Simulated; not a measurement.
# FeAs (Westerveldite): a series of runs, part 2 of 2

Aim: follow a series of runs on FeAs (Westerveldite) and read the state that each reaches.

DFT at more than one level, as each input shows.

**5. Volume 14.458 Å³/atom**

Input file input.yaml:

```yaml
crystal:
  lattice:
    - [5.6206619731, 0.0, 0.0]
    - [0.0, 3.396431915, 0.0]
    - [0.0, 0.0, 6.0589409299]
  atoms:
    - { symbol: Fe, position: [0.9929356226, 0.75, 0.1894240271], spin: 2.28 }
    - { symbol: Fe, position: [0.0070643774, 0.25, 0.8105759729], spin: 2.28 }
    - { symbol: Fe, position: [0.5070643774, 0.25, 0.6894240271], spin: 2.28 }
    - { symbol: Fe, position: [0.4929356226, 0.75, 0.3105759729], spin: 2.28 }
    - { symbol: As, position: [0.8068984986, 0.75, 0.5790854207] }
    - { symbol: As, position: [0.1931015014, 0.25, 0.4209145793] }
    - { symbol: As, position: [0.6931015014, 0.25, 0.0790854207] }
    - { symbol: As, position: [0.3068984986, 0.75, 0.9209145793] }
basis:
  ecutwfc: 500
  ecutrho_ratio: 4
kpoints:
  mp_grid: { grid: [6, 10, 6] }
hamiltonian:
  xc: r2scan
scf:
  occupations: { method: gaussian, width: 0.05 }
output:
  forces: true
  stress: true
  eigenvalues: true
  populations: true
magnetization:
  spin_polarized: true
relax:
  f_tol: 0.04
  max_steps: 40
  cell: { stress_tol: 0.4, fix: [volume] }
```

Run with:

```bash
> dft run input.yaml --threads 4 --pin off --max-ram 10240MiB --backend cpu --events-out ev --progress --plain --runs-dir out
```

Standard output (excerpt; [...] marks lines left out):

```text
Warning: RAYON_NUM_THREADS=4 ignored (pool sized by the plan → 4); use --threads N
[...]
Pseudopotentials: kind: paw
Pseudopotential: Fe, paw, valence charge 16, recommended cutoff 500 eV (meta_gga), Fe.paw
Pseudopotential: As, paw, valence charge 15, recommended cutoff 500 eV (meta_gga), As.paw
Functional definition: r2SCAN
[...]
Crystal: 8 atoms, lattice volume = 115.666 Å³
Basis set: ecut = 500 eV, 2915 PW (Γ), exchange–correlation on 180×100×180 points (64 copies of the dense FFT grid, shifted against one another)
Bands: 80, of which v1, the nominal top of the filled ones, is band 62 counted from 1 (61 counted from 0)
Symmetry: 8 space group operations
Space group: Pnma (ITA 62), of the structure as read, at distance tolerance 4.9e-5 Å
Magnetic group: BNS 62.441 (UNI 539), of the structure as read, at distance tolerance 4.9e-5 Å
k-points: 96 of 360
[...]
Starting moments: Σ|m| = 9.12 μB on 4 of 8 sites
[...]
WARN: an SCF from antiferromagnetic starting moments (-2.36, -2.36, 2.36, 2.36, 0.00, 0.00, 0.00, 0.00 Bohr magnetons, atom by atom) was not made, by what the run has read of turns of its moments that order reads lower: the deck asks for what bars it, or types moments that do [...]
    - [5.616677218171513, 0.0, 0.0]
    - [0.0, 3.4020046054035293, 0.0]
    - [0.0, 0.0, 6.053307494182112]
  atoms:
    - { symbol: Fe, position: [0.9920349364521706, 0.7499999999999999, 0.18574836070722206] }
    - { symbol: Fe, position: [0.00796506354782934, 0.24999999999999997, 0.814251639292778] }
    - { symbol: Fe, position: [0.5079650635478293, 0.24999999999999997, 0.685748360707222] }
    - { symbol: Fe, position: [0.49203493645217067, 0.7499999999999999, 0.31425163929277794] }
    - { symbol: As, position: [0.8068678153266362, 0.7499999999999999, 0.5799724534494662] }
    - { symbol: As, position: [0.19313218467336374, 0.24999999999999997, 0.42002754655053365] }
    - { symbol: As, position: [0.6931321846733638, 0.24999999999999997, 0.07997245344946631] }
    - { symbol: As, position: [0.30686781532663626, 0.7499999999999999, 0.9200275465505335] }
--- Löwdin populations: 8 sites ---
  site symbol       q [e]    m [muB]
     0     Fe     15.4392     2.3512
     1     Fe     15.4392     2.3512
     2     Fe     15.4392     2.3512
     3     Fe     15.4392     2.3512
     4     As     15.3542    -0.1580
     5     As     15.3542    -0.1580
     6     As     15.3542    -0.1580
     7     As     15.3542    -0.1580
  spilling = 0.006665 (of n_electrons = 124.000000)
```

Caution: the run may have ended on a state that is not the lowest.

Wall time 6.4 min (4 threads of Intel Xeon Platinum 8259CL at 2.50GHz (Skylake/Cascade Lake), shared host); peak memory 2 GiB.

**6. Volume 14.301 Å³/atom**

Input file input.yaml:

```yaml
crystal:
  lattice:
    - [5.5962177753, 0.0, 0.0]
    - [0.0, 3.389612382, 0.0]
    - [0.0, 0.0, 6.0312575715]
  atoms:
    - { symbol: Fe, position: [0.9920349365, 0.75, 0.1857483607], spin: 2.57 }
    - { symbol: Fe, position: [0.0079650635, 0.25, 0.8142516393], spin: 2.57 }
    - { symbol: Fe, position: [0.5079650635, 0.25, 0.6857483607], spin: 2.57 }
    - { symbol: Fe, position: [0.4920349365, 0.75, 0.3142516393], spin: 2.57 }
    - { symbol: As, position: [0.8068678153, 0.75, 0.5799724534] }
    - { symbol: As, position: [0.1931321847, 0.25, 0.4200275466] }
    - { symbol: As, position: [0.6931321847, 0.25, 0.0799724534] }
    - { symbol: As, position: [0.3068678153, 0.75, 0.9200275466] }
basis:
  ecutwfc: 500
  ecutrho_ratio: 4
kpoints:
  mp_grid: { grid: [6, 10, 6] }
hamiltonian:
  xc: r2scan
scf:
  occupations: { method: gaussian, width: 0.05 }
output:
  forces: true
  stress: true
  eigenvalues: true
  populations: true
magnetization:
  spin_polarized: true
relax:
  f_tol: 0.01
  max_steps: 40
  cell: { stress_tol: 0.1, fix: [volume] }
```

Run with:

```bash
> dft run input.yaml --threads 4 --pin off --max-ram 10240MiB --backend cpu --events-out ev --progress --plain --runs-dir out
```

Standard output (excerpt; [...] marks lines left out):

```text
Warning: RAYON_NUM_THREADS=4 ignored (pool sized by the plan → 4); use --threads N
[...]
[... 4 set-up lines as earlier in the session ...]
[...]
Crystal: 8 atoms, lattice volume = 114.407 Å³
Basis set: ecut = 500 eV, 2885 PW (Γ), exchange–correlation on 180×100×180 points (64 copies of the dense FFT grid, shifted against one another)
Bands: 81, of which v1, the nominal top of the filled ones, is band 62 counted from 1 (61 counted from 0)
[... 2 set-up lines as earlier in the session ...]
Magnetic group: BNS 62.441 (UNI 539), of the structure as read, at distance tolerance 4.9e-5 Å
k-points: 96 of 360
[...]
Starting moments: Σ|m| = 10.28 μB on 4 of 8 sites
[...]
WARN: an SCF from antiferromagnetic starting moments (-2.57, -2.57, 2.57, 2.57, 0.00, 0.00, 0.00, 0.00 Bohr magnetons, atom by atom) was not made, by what the run has read of turns of its moments that order reads lower: the deck asks for what bars it, or types moments that do [...]
    - [-1.3615535128136926e-33, 3.3837749251724527, 6.0513489458386335e-34]
    - [-1.2711490130689035e-34, 1.0767379875407182e-33, 6.028390647444062]
  atoms:
    - { symbol: Fe, position: [0.9919176473374263, 0.7500000000000001, 0.18614027679611259] }
    - { symbol: Fe, position: [0.008082352662573584, 0.25, 0.8138597232038874] }
    - { symbol: Fe, position: [0.5080823526625735, 0.25, 0.6861402767961124] }
    - { symbol: Fe, position: [0.4919176473374265, 0.7500000000000001, 0.31385972320388744] }
    - { symbol: As, position: [0.8074574791175179, 0.7500000000000001, 0.5795401563263463] }
    - { symbol: As, position: [0.19254252088248214, 0.25, 0.4204598436736538] }
    - { symbol: As, position: [0.6925425208824822, 0.25, 0.07954015632634624] }
    - { symbol: As, position: [0.3074574791175179, 0.7500000000000001, 0.9204598436736535] }
--- Löwdin populations: 8 sites ---
  site symbol       q [e]    m [muB]
     0     Fe     15.4548     2.2894
     1     Fe     15.4548     2.2894
     2     Fe     15.4548     2.2894
     3     Fe     15.4548     2.2894
     4     As     15.3374    -0.1584
     5     As     15.3374    -0.1584
     6     As     15.3374    -0.1584
     7     As     15.3374    -0.1584
  spilling = 0.006702 (of n_electrons = 124.000000)
```

Caution: the run may have ended on a state that is not the lowest.

Wall time 6.6 min (4 threads of Intel Xeon Platinum 8259CL at 2.50GHz (Skylake/Cascade Lake), shared host); peak memory 2 GiB.

**7. Volume 14.277 Å³/atom**

Input file input.yaml:

```yaml
crystal:
  lattice:
    - [5.6054205664, 0.0, 0.0]
    - [0.0, 3.3818941133, 0.0]
    - [0.0, 0.0, 6.0250398723]
  atoms:
    - { symbol: Fe, position: [0.9919176473, 0.75, 0.1861402768], spin: 2.5 }
    - { symbol: Fe, position: [0.0080823527, 0.25, 0.8138597232], spin: 2.5 }
    - { symbol: Fe, position: [0.5080823527, 0.25, 0.6861402768], spin: 2.5 }
    - { symbol: Fe, position: [0.4919176473, 0.75, 0.3138597232], spin: 2.5 }
    - { symbol: As, position: [0.8074574791, 0.75, 0.5795401563] }
    - { symbol: As, position: [0.1925425209, 0.25, 0.4204598437] }
    - { symbol: As, position: [0.6925425209, 0.25, 0.0795401563] }
    - { symbol: As, position: [0.3074574791, 0.75, 0.9204598437] }
basis:
  ecutwfc: 500
  ecutrho_ratio: 4
kpoints:
  mp_grid: { grid: [6, 10, 6] }
hamiltonian:
  xc: r2scan
scf:
  occupations: { method: gaussian, width: 0.05 }
output:
  forces: true
  stress: true
  eigenvalues: true
  populations: true
magnetization:
  spin_polarized: true
relax:
  f_tol: 0.01
  max_steps: 40
  cell: { stress_tol: 0.1, fix: [volume] }
```

Run with:

```bash
> dft run input.yaml --threads 4 --pin off --max-ram 10240MiB --backend cpu --events-out ev --progress --plain --runs-dir out
```

Standard output (excerpt; [...] marks lines left out):

```text
Warning: RAYON_NUM_THREADS=4 ignored (pool sized by the plan → 4); use --threads N
[...]
[... 4 set-up lines as earlier in the session ...]
[...]
Crystal: 8 atoms, lattice volume = 114.216 Å³
Basis set: ecut = 500 eV, 2885 PW (Γ), exchange–correlation on 180×100×180 points (64 copies of the dense FFT grid, shifted against one another)
Bands: 81, of which v1, the nominal top of the filled ones, is band 62 counted from 1 (61 counted from 0)
[... 2 set-up lines as earlier in the session ...]
Magnetic group: BNS 62.441 (UNI 539), of the structure as read, at distance tolerance 4.9e-5 Å
k-points: 96 of 360
[...]
Starting moments: Σ|m| = 10 μB on 4 of 8 sites
[...]
WARN: an SCF from antiferromagnetic starting moments (-2.50, -2.50, 2.50, 2.50, 0.00, 0.00, 0.00, 0.00 Bohr magnetons, atom by atom) was not made, by what the run has read of turns of its moments that order reads lower: the deck asks for what bars it, or types moments that do [...]
  cell:  # Å, volume = 114.2163 Å³
    - [5.6054205664, 0.0, 0.0]
    - [0.0, 3.3818941133, 0.0]
    - [0.0, 0.0, 6.0250398723]
  atoms:
    - { symbol: Fe, position: [0.9919176473, 0.7500000000000001, 0.18614027680000003] }
    - { symbol: Fe, position: [0.0080823527, 0.25, 0.8138597232000001] }
    - { symbol: Fe, position: [0.5080823527, 0.25, 0.6861402768] }
    - { symbol: Fe, position: [0.4919176473, 0.7500000000000001, 0.3138597232] }
    - { symbol: As, position: [0.8074574790999999, 0.7500000000000001, 0.5795401563000001] }
    - { symbol: As, position: [0.19254252089999999, 0.25, 0.42045984370000006] }
    - { symbol: As, position: [0.6925425209, 0.25, 0.07954015630000001] }
    - { symbol: As, position: [0.3074574791, 0.7500000000000001, 0.9204598437000001] }
--- Löwdin populations: 8 sites ---
  site symbol       q [e]    m [muB]
     0     Fe     15.4573     2.2793
     1     Fe     15.4573     2.2793
     2     Fe     15.4573     2.2793
     3     Fe     15.4573     2.2793
     4     As     15.3348    -0.1584
     5     As     15.3348    -0.1584
     6     As     15.3348    -0.1584
     7     As     15.3348    -0.1584
  spilling = 0.006707 (of n_electrons = 124.000000)
```

Caution: the run may have ended on a state that is not the lowest.

It took 3.4 min on 4 threads of Intel Xeon Platinum 8259CL at 2.50GHz (Skylake/Cascade Lake), shared host; peak memory 2 GiB.

**8. The runs at a glance**

The summary covers parts 1 to 2.

| step | level | volume (Å³/atom) | pressure (GPa) | gap on the mesh (eV) | largest spin moment (μB) | time |
| --- | --- | --- | --- | --- | --- | --- |
| 2 | PBE, scalar-relativistic | 13.386 | 0.0 | metal | 0.62 | 1.9 min |
| 3 | r2SCAN, scalar-relativistic | 13.386 | 5.1 | metal | 1.81 | 7.1 min |
| 4 | r2SCAN, scalar-relativistic | 13.841 | 2.7 | metal | 2.08 | 6.3 min |
| 5 | r2SCAN, scalar-relativistic | 14.458 | -0.8 | metal | 2.33 | 6.4 min |
| 6 | r2SCAN, scalar-relativistic | 14.301 | -0.1 | metal | 2.27 | 6.6 min |
| 7 | r2SCAN, scalar-relativistic | 14.277 | 0.0 | metal | 2.26 | 3.4 min |

A relaxation can end in another state than it starts from.

Each row holds for the state that its run reached, which need not be the ground state, so the rows aren't joined into a trend here.
